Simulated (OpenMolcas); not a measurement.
# Pd⁴⁺ among point charges: CASSCF and CASPT2 levels and susceptibility

Aim: the splitting of the states of Pd⁴⁺ in the field of 8 point charges, its lowest levels with spin-orbit coupling and its magnetic susceptibility.

Program: OpenMolcas 26.06. Level of theory: state-averaged CASSCF and CASPT2, spin-orbit coupling by RASSI with atomic mean-field integrals. These are calculated values, not measurements, unless marked.

## Step 1: The system

```
Species                           : Pd⁴⁺ (palladium, Z = 46, 42 electrons)
Basis                             : ANO-RCC-VDZP [6s5p3d1f], 43 functions
Scalar Hamiltonian                : DKH2, point nucleus
Inactive shells                   : 1s 2s 2p 3s 3p 3d 4s 4p
Active space                      : 6 electrons in 5 orbitals (4d)
Some configurations of this space : 4d6
Orbitals                          : optimised for each spin and parity, averaged over all roots
```

The outer shells:

4d6
```
4d [↑↓][↑ ][↑ ][↑ ][↑ ]
```

The ion sits among 8 point charges of -1 e arranged as a cube (Oh), 1.88 Å from the ion.

Each step is its own input file, run in one work folder so that later steps find the files of earlier ones. Labels, J, g values, rates, χT and fits are worked out afterwards by a script from the matrices that RASSI stores. The input lists half of the charges; inversion (Group=XYZ) makes the rest.

## Step 2: One- and two-electron integrals

a.inp reads:

```
&GATEWAY
Coord
1

Pd 0.0 0.0 0.0
Basis=ANO-RCC-VDZP
Group=XYZ
NoMove
AngMom=0.0 0.0 0.0
AMFI
XField
4 Angstrom 0
1.085419 1.085419 1.085419 -1.000000
1.085419 1.085419 -1.085419 -1.000000
1.085419 -1.085419 1.085419 -1.000000
1.085419 -1.085419 -1.085419 -1.000000
&SEWARD
```

The program printed:

```text
Basis set label: PD.ANO-RCC...6S5P3D1F.

      Electronic valence basis set:
      ------------------
      Associated Effective Charge  46.000000 au
      Associated Actual Charge     46.000000 au
      Nuclear Model: Point charge

      Shell  nPrim  nBasis  Cartesian Spherical Contaminant
         s      21       6        X
         p      18       5        X
         d      13       3                 X
         f       6       1                 X
                  Relativistic Douglas-Kroll-Hess integrals:
                    - DKH order of Hamiltonian: 2
                    - DKH order of Properties : 0
                  Atomic mean-field integrals
```

## Step 3: Reference wave functions, quintets of even parity, 5 roots

a.inp reads:

```
&RASSCF
FileOrb=start.orb
Symmetry=1
Spin=5
nActEl=6 0 0
Inactive=9 9
Ras2=5 0
CIRoot=5 5 1
SDav=5
CIMx=300
Iter=120 100
PrWF=0.3
OrbListing=Nothing
MaxOrb=0
>>> COPY $Project.JobIph JOB001
```

start.orb holds the contracted functions of the basis, ordered by shell, or the orbitals of the step before.

The program printed (excerpt; [...] marks lines left out):

```text
[...]
      Number of active orbitals                  5
[...]
      Spin quantum number                      2.0
[...]
      Active orbitals                            5   0
[...]
      Number of CSFs                             5
      Number of root(s) required                 5
[...]
      Convergence after  7 iterations
[...]
      Natural orbitals and occupation numbers for root  1
      sym 1:   1.000000   1.000000   1.000000   1.000000   2.000000
      Natural orbitals and occupation numbers for root  2
      sym 1:   1.000000   1.000000   2.000000   1.000000   1.000000
      Natural orbitals and occupation numbers for root  3
      sym 1:   1.000000   1.000000   1.000000   2.000000   1.000000
::    RASSCF root number  1 Total energy:  -5047.18555264
::    RASSCF root number  2 Total energy:  -5047.18555264
::    RASSCF root number  3 Total energy:  -5047.16764735
::    RASSCF root number  4 Total energy:  -5047.16764735
::    RASSCF root number  5 Total energy:  -5047.16764735
```

## Step 4: CASSCF: triplets of even parity, 45 roots

a.inp reads:

```
&RASSCF
FileOrb=start.orb
Symmetry=1
Spin=3
nActEl=6 0 0
Inactive=9 9
Ras2=5 0
CIRoot=45 45 1
SDav=45
CIMx=300
Iter=120 100
PrWF=0.3
OrbListing=Nothing
MaxOrb=0
>>> COPY $Project.JobIph JOB002
```

The program printed (excerpt; [...] marks lines left out):

```text
[...]
      Number of active orbitals                  5
[...]
      Spin quantum number                      1.0
[...]
      Active orbitals                            5   0
[...]
      Number of CSFs                            45
      Number of root(s) required                45
[...]
      Convergence after  7 iterations
[...]
      Natural orbitals and occupation numbers for root  1
      sym 1:   0.993311   0.303417   1.875989   1.813144   1.014139
      Natural orbitals and occupation numbers for root  2
      sym 1:   0.302000   1.012728   1.819577   0.994867   1.870828
      Natural orbitals and occupation numbers for root  3
      sym 1:   0.303648   0.991151   1.811168   1.016376   1.877656
::    RASSCF root number  1 Total energy:  -5047.09575176
::    RASSCF root number  2 Total energy:  -5047.09575176
::    RASSCF root number  3 Total energy:  -5047.09575176
[...]
::    RASSCF root number 27 Total energy:  -5047.04839984
::    RASSCF root number 28 Total energy:  -5047.04503995
::    RASSCF root number 29 Total energy:  -5047.04503995
::    RASSCF root number 30 Total energy:  -5047.04503995
```

## Step 5: CASSCF: singlets of even parity, 50 roots

a.inp reads:

```
&RASSCF
FileOrb=start.orb
Symmetry=1
Spin=1
nActEl=6 0 0
Inactive=9 9
Ras2=5 0
CIRoot=50 50 1
SDav=50
CIMx=300
Iter=120 100
PrWF=0.3
OrbListing=Nothing
MaxOrb=0
>>> COPY $Project.JobIph JOB003
```

The program printed (excerpt; [...] marks lines left out):

```text
[...]
      Number of active orbitals                  5
[...]
      Spin quantum number                      0.0
[...]
      Active orbitals                            5   0
[...]
      Number of CSFs                            50
      Number of root(s) required                50
[...]
      Convergence after  7 iterations
[...]
      Natural orbitals and occupation numbers for root  1
      sym 1:   0.298647   0.795496   1.854389   1.208666   1.842802
      Natural orbitals and occupation numbers for root  2
      sym 1:   1.156355   0.324109   1.886581   0.852607   1.780349
      Natural orbitals and occupation numbers for root  3
      sym 1:   0.381967   1.336824   1.851988   1.835268   0.593954
::    RASSCF root number  1 Total energy:  -5047.04679319
::    RASSCF root number  2 Total energy:  -5047.04679319
::    RASSCF root number  3 Total energy:  -5047.04679319
[...]
::    RASSCF root number 27 Total energy:  -5046.98066666
::    RASSCF root number 28 Total energy:  -5046.98066666
::    RASSCF root number 29 Total energy:  -5046.96153397
::    RASSCF root number 30 Total energy:  -5046.96153397
```

## Step 6: State interaction with spin-orbit coupling

a.inp reads:

```
&RASSI
NrOfJobIphs=3 5 45 50
1 2 3 4 5
1 2 3 4 5 6 7 8 9 10 11 12 13 14 15 16 17 18 19 20 21 22 23 24 25 26 27
28 29 30 31 32 33 34 35 36 37 38 39 40 41 42 43 44 45
1 2 3 4 5 6 7 8 9 10 11 12 13 14 15 16 17 18 19 20 21 22 23 24 25 26 27
28 29 30 31 32 33 34 35 36 37 38 39 40 41 42 43 44 45 46 47 48 49 50
IphNames
JOB001
JOB002
JOB003
EJob
SpinOrbit
DIPRint=1.0
SOCoupling=1000.0
Subsets=2
Property=9
'ANGMOM' 1 'ANGMOM' 2 'ANGMOM' 3 'MLTPL  1' 1 'MLTPL  1' 2 'MLTPL  1' 3
'AMFI' 1 'AMFI' 2 'AMFI' 3
SOProperty=3
'ANGMOM' 1 'ANGMOM' 2 'ANGMOM' 3
```

The program printed (excerpt; [...] marks lines left out):

```text
SPIN-FREE ENERGIES:
  (Shifted by EMIN (a.u.) =      -5047.1855526352)
 SF State       Relative EMIN(au)   Rel lowest level(eV)    D:o, cm**(-1)      L_eff
     1             0.0000000000        0.0000000000              0.0000         2.0
     2             0.0000000000        0.0000000000              0.0000         2.0
     3             0.0179052806        0.4872275059           3929.7549         2.0
     4             0.0179052806        0.4872275059           3929.7549         2.0
     5             0.0179052806        0.4872275059           3929.7549         2.0
     6             0.0898008758        2.4436063168          19709.0141         4.5
     7             0.0898008758        2.4436063168          19709.0141         4.5
     8             0.0898008758        2.4436063168          19709.0141         4.5
     9             0.0984475327        2.6788938376          21606.7360         5.0
    10             0.0984475327        2.6788938376          21606.7360         5.0
[...]
Eigenvalues of complex Hamiltonian:
   -----------------------------------
  (Shifted by EMIN (a.u.) =      -5047.1855526352)
 SO State       Relative EMIN(au)   Rel lowest level(eV)    D:o, cm**(-1)     J-value
     1            -0.0068293125        0.0000000000              0.0000         3.0
     2            -0.0061300219        0.0190286667            153.4765         3.5
     3            -0.0061300219        0.0190286667            153.4765         3.3
     4            -0.0061300219        0.0190286667            153.4765         2.0
     5            -0.0055150547        0.0357627780            288.4463         2.7
     6            -0.0055150547        0.0357627780            288.4463         3.1
     7            -0.0038637109        0.0806981318            650.8743         3.0
     8            -0.0038637109        0.0806981318            650.8743         2.7
     9            -0.0038637109        0.0806981318            650.8743         2.7
    10            -0.0012835938        0.1509066934           1217.1446         2.4
    11             0.0103453607        0.4673466682           3769.4051         2.6
[...]
```

Time for these steps: 33 s (1 thread, shared host).

Spin-free states, with their symmetry labels:

```
state  degeneracy  E (cm-1)  free-ion L (%)
   5E           2         0         D (100)
  5T2           3      3930         D (100)
  3T1           3     19709          H (72)
   3E           2     21607          H (96)
  3T1           3     23219          H (47)
  3T2           3     23225          H (72)
  3A2           1     25050         F (100)
  3T1           3     25782          H (62)
  3A1           1     26410         G (100)
  3T2           3     26913          F (64)
   3E           2     28113          G (91)
  3T1           3     28519          G (72)
  3T1           3     30102          F (44)
  1T2           3     30454          I (67)
   1E           2     30504          I (90)
  3T2           3     30839          G (88)
  1A2           1     32298          I (99)
  1T2           3     33032          G (50)
  1A1           1     33210          I (51)
  1T1           3     33743          I (61)
   3E           2     35190          D (94)
  1T2           3     35762          I (82)
  3T2           3     36517          D (97)
   1E           2     36656          G (92)
```

With spin-orbit coupling:

```tsv
E (cm-1)	Degeneracy	Label	2S+1
0.0	1	A1	5
153.5	3	T1	5
288.4	2	E	5
650.9	3	T2	5
1217	1	A2	5
3769	3	T2	5
4806	3	T1	5
5037	2	E	5
5995	3	T2	5
6305	3	T1	5
6557	1	A1	5
19664	3	T2	3
20157	2	E	3
20305	1	A1	3
20462	3	T1	3
22037	3	T2	3
22325	3	T1	3
22578	3	T2	3
22787	2	E	3
23157	2	E	3
23390	1	A2	3
23758	3	T2	3
24368	3	T1	3
24521	3	T1	3
```

The table of states holds 24 of 43 computed; the rest, higher up, is left out.

Powder χT (cm³ K/mol): 0.09 at 2 K, 0.22 at 5 K, 0.45 at 10 K, 0.90 at 20 K, 2.18 at 50 K, 3.47 at 100 K, 3.96 at 150 K, 4.19 at 200 K, 4.31 at 250 K, 4.39 at 300 K.

Orbitals of the lowest block (energies include the constant potential of the surroundings):

```
shell     space  energy (hartree)  mean occupation  ⟨r²⟩ (bohr²)
   1s  inactive         -898.9477            2.000       0.00133
   2s  inactive         -134.2844            2.000        0.0224
   2p  inactive         -120.2169            6.000        0.0177
   3s  inactive          -25.4767            2.000         0.163
   3p  inactive          -20.7203            6.000         0.165
   3d  inactive          -13.1421           10.000         0.151
   4s  inactive           -3.7245            2.000          1.02
   4p  inactive           -2.2379            6.000          1.18
   4d      RAS2                              6.000          1.83
```

## Step 7: CASPT2: IPEA 0.25, imaginary shift 0.1 (closed shells correlated: 4s 4p)

a.inp reads:

```
>>> COPY JOB001 $Project.JobIph
&CASPT2
Multistate=5 1 2 3 4 5
NoMult
Frozen=8 6
IPEA=0.25
Imaginary=0.1
MaxIter=60
WThr=0.0 0.3 0.05
PrWF=0.5
NoMix
>>> COPY JOB002 $Project.JobIph
&CASPT2
Multistate=45 1 2 3 4 5 6 7 8 9 10 11 12 13 14 15 16 17 18 19 20 21 22
23 24 25 26 27 28 29 30 31 32 33 34 35 36 37 38 39 40 41 42 43 44 45
NoMult
Frozen=8 6
IPEA=0.25
Imaginary=0.1
MaxIter=60
WThr=0.0 0.3 0.05
PrWF=0.5
NoMix
>>> COPY JOB003 $Project.JobIph
&CASPT2
Multistate=50 1 2 3 4 5 6 7 8 9 10 11 12 13 14 15 16 17 18 19 20 21 22
23 24 25 26 27 28 29 30 31 32 33 34 35 36 37 38 39 40 41 42 43 44 45 46
47 48 49 50
NoMult
Frozen=8 6
IPEA=0.25
Imaginary=0.1
MaxIter=60
WThr=0.0 0.3 0.05
PrWF=0.5
NoMix
```

The program printed (excerpt; [...] marks lines left out):

```text
[...]
      Active orbitals                            5   0
[...]
      E2 (Variational):          -0.2516632009
      Total energy:           -5047.4372158362
[...]
::    CASPT2 Root  1     Total energy:  -5047.43721584
::    CASPT2 Root  2     Total energy:  -5047.43722265
[...]
::    CASPT2 Root 27     Total energy:  -5047.25469367
::    CASPT2 Root 28     Total energy:  -5047.25468134
::    CASPT2 Root 29     Total energy:  -5047.23383148
::    CASPT2 Root 30     Total energy:  -5047.23389638
```

This run took 7.7 s in all on 1 thread, shared host.

SS-CASPT2: lowest energy less the reference's lowest, -0.2517 hartree; reference weights 0.944 to 0.955.

States without spin-orbit coupling:

```
state  degeneracy  E (cm-1)  free-ion L (%)
   5E           2         0         D (100)
  5T2           3      4122         D (100)
  3T1           3     19086          H (72)
   3E           2     20704          H (96)
  3T1           3     21299          H (47)
  3T2           3     21931          H (72)
  3A2           1     22662         F (100)
  3T1           3     24529          H (62)
  3A1           1     24620         G (100)
  3T2           3     25206          F (64)
   3E           2     26406          G (91)
  3T1           3     26751          G (72)
  3T1           3     28425          F (44)
  3T2           3     29312          G (88)
   1E           2     29423          I (90)
  1T2           3     29547          I (67)
  1A2           1     31063          I (99)
  1T2           3     31329          G (50)
  1A1           1     31438          I (51)
  1T1           3     32173          I (61)
   3E           2     32284          D (94)
  3T2           3     33545          D (97)
  1T2           3     34639          I (82)
   1E           2     34872          G (92)
```

With spin-orbit coupling:

```
E (cm-1)  Degeneracy  Label  2S+1
       0           1     A1     5
     150           3     T1     5
     290           2      E     5
     650           3     T2     5
    1200           1     A2     5
    3890           3     T2     5
    4960           3     T1     5
    5150           2      E     5
    6130           3     T2     5
    6430           3     T1     5
    6660           1     A1     5
   18800           3     T2     3
   19150           2      E     3
   19560           1     A1     3
   19670           3     T1     3
   20660           3     T2     3
   21150           3     T2     3
   21220           2      E     3
   21360           3     T1     3
   21820           2      E     3
   22100           1     A2     3
   22470           3     T2     3
   22940           3     T1     3
   23110           3     T1     3
```

Powder χT (cm³ K/mol): 0.09 at 2 K, 0.22 at 5 K, 0.44 at 10 K, 0.88 at 20 K, 2.15 at 50 K, 3.43 at 100 K, 3.92 at 150 K, 4.14 at 200 K, 4.27 at 250 K, 4.34 at 300 K.

## Step 8: The methods side by side

A. CASSCF
B. SS-CASPT2, IPEA 0.25, imaginary shift 0.1 (closed shells correlated: 4s 4p)

```
method  ground state  first state of that spin (cm-1)  first gap with spin-orbit (cm-1)  χT at 300 K
     A            5E                         5T2 3930                             153.5         4.39
     B            5E                         5T2 4122                             153.9         4.34
```

## Step 9: Results

| quantity | value |
| --- | --- |
| method | SS-CASPT2, IPEA 0.25, imaginary shift 0.1 (closed shells correlated: 4s 4p) |
| spin-free ground state | 5E, 2-fold in its orbital part |
| first state of the same spin within the active space | 5T2 at 4120 cm⁻¹ |
| lowest level | 1-fold A1 |
| next level | 153.9 cm⁻¹ |
| χT at 300 K | 4.34 cm³ K/mol |
| effective moment at 300 K | 5.89 μB |

Cost by method:

```
                                              method  time of its own steps  time with the reference
                                           A. CASSCF                   33 s                     33 s
B. SS-CASPT2, IPEA 0.25, imaginary shift 0.1, +4s 4p                  7.7 s                     41 s
```

Times are of one thread on a shared host.

The spin-free ground state (5E) comes to 100 % from free-ion D terms and keeps the highest spin of the shell. χT at 300 K is 4.34, against 3.01 cm³ K/mol for the spin alone, so orbital moment adds to it. An active space of the d shell alone favours high spin; real ions in strong fields can be low spin. CASPT2 does not keep the components of a term degenerate, and the means are used. An orbital doublet at a regular site is open to a Jahn-Teller distortion, which this geometry leaves out. The field of point charges can differ much from that of real complexes. With metal d orbitals alone active, the gaps between spin states are rough; where two lie within a few thousand cm-1, their order is open. Point charges carry no covalency, so the field is a model and not that of real ligands.
